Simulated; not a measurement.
# Rh: element swaps in one structure, part 4 of 4

Aim: put other elements on the sites of Rh (Rh → Ir; Rh → Ru), relax each crystal within the symmetry of the start, and see how size, gap and stability follow.

DFT PBEsol, scalar-relativistic, plane waves, PAW.

## Step 9: Relaxing cell and atoms (Ru)

input.yaml

```yaml
crystal:
  lattice:
    - [2.6675830602, 0.0, 0.0]
    - [-1.3337915301, 2.3101946969, 0.0]
    - [0.0, 0.0, 8.6647470537]
  atoms:
    - { symbol: Ru, position: [0.0, 0.0, 0.0] }
    - { symbol: Ru, position: [0.3333333333, 0.6666666667, 0.25] }
    - { symbol: Ru, position: [0.0, 0.0, 0.5] }
    - { symbol: Ru, position: [0.6666666667, 0.3333333333, 0.75] }
basis:
  ecutwfc: 420
kpoints:
  mp_grid: { grid: [18, 18, 6] }
hamiltonian:
  xc: pbesol
scf:
  occupations: { method: gaussian, width: 0.1 }
output:
  forces: true
  stress: true
  eigenvalues: true
relax:
  adjacent_minimum: "off"
  f_tol: 0.01
  max_steps: 60
  cell: { stress_tol: 0.1 }
```

Launch:

```console
> dft run input.yaml --threads 1 --pin off --max-ram 2560MiB --backend cpu --events-out ev --progress --plain --runs-dir out
```

The program printed, shortened:

```text
Warning: RAYON_NUM_THREADS=1 ignored (pool sized by the plan → 1); use --threads N
[...]
Pseudopotentials: kind: paw
Pseudopotential: Ru, paw, valence charge 16, recommended cutoff 420 eV (normal), Ru.paw
Functional definition: PBEsol
[...]
Crystal: 4 atoms, lattice volume = 53.398 Å³
Basis set: ecut = 420 eV, 1067 PW (Γ), exchange–correlation on 36×36×120 points (8 copies of the dense FFT grid, shifted against one another)
[...]
  cell:  # Å, volume = 53.4643 Å³
    - [2.6762623513094335, 0.0, 0.0]
    - [-1.3381311756547167, 2.3177111834258435, 0.0]
    - [0.0, 0.0, 8.619379892102412]
  atoms:
    - { symbol: Ru, position: [1.1021743474124935e-35, 2.2795544889878178e-35, -1.1113595887169203e-35] }
    - { symbol: Ru, position: [0.33333333333333326, 0.6666666666666666, 0.25] }
    - { symbol: Ru, position: [6.974770898204254e-36, 2.974275857060295e-35, 0.5] }
    - { symbol: Ru, position: [0.6666666666666667, 0.33333333333333326, 0.75] }
```

Wall time 57 s (1 thread of Intel Xeon Platinum 8259CL at 2.50GHz (Skylake/Cascade Lake), shared host); peak memory 0.54 GiB.

Step by step:

```csv
step,energy from step 1 (eV/cell),largest force component (eV/Å),pressure (GPa),volume (Å³)
1,0.0000,0.0000,0.37,53.40
2,-0.0018,0.0000,-0.37,53.53
3,-0.0041,0.0000,-0.03,53.46
4,-0.0041,0.0000,-0.03,53.46
```

Step 1 is the start. Step 4 repeats the geometry before it on a plane-wave basis chosen anew for that cell, so its energy need not be comparable with the rows above.

|  | before | after | change |
| --- | --- | --- | --- |
| a (Å) | 2.668 | 2.676 | +0.3 % |
| b (Å) | 2.668 | 2.676 | +0.3 % |
| c (Å) | 8.665 | 8.619 | -0.5 % |
| volume (Å³/atom) | 13.35 | 13.37 | +0.1 % |
| shortest distance (Å) | 2.658 | 2.652 | -0.2 % |
| space group (0.01 Å) | P6_3/mmc | P6_3/mmc | same |

Forces and stress were held to the start's 24 operations: a distortion of lower symmetry was not tested.

## Step 10: Side by side

Lengths are those of the vectors of the cell that was run:

```csv
swap,formula,volume (Å³/atom),a (Å),b (Å),c (Å),gap (eV),space group
none,Rh,13.52,2.675,2.675,8.727,metal,P6_3/mmc (194)
Rh → Ir,Ir,14.08,2.711,2.711,8.847,metal,P6_3/mmc (194)
Rh → Ru,Ru,13.37,2.676,2.676,8.619,metal,P6_3/mmc (194)
```

Lengths are those of the computed cell.

## Step 11: Outcome

The summary covers parts 1 to 4.

| quantity | value |
| --- | --- |
| Rh → Ir (Ir) | 14.08 Å³/atom, gap none (metal) |
| Rh → Ru (Ru) | 13.37 Å³/atom, gap none (metal) |

**Reading.** Per atom and against the relaxed parent, Ir is the largest of the new crystals (+4.1 %) and Ru the smallest (-1.2 %). All of them are metals at this level. The runs treat Ir without spin-orbit coupling.
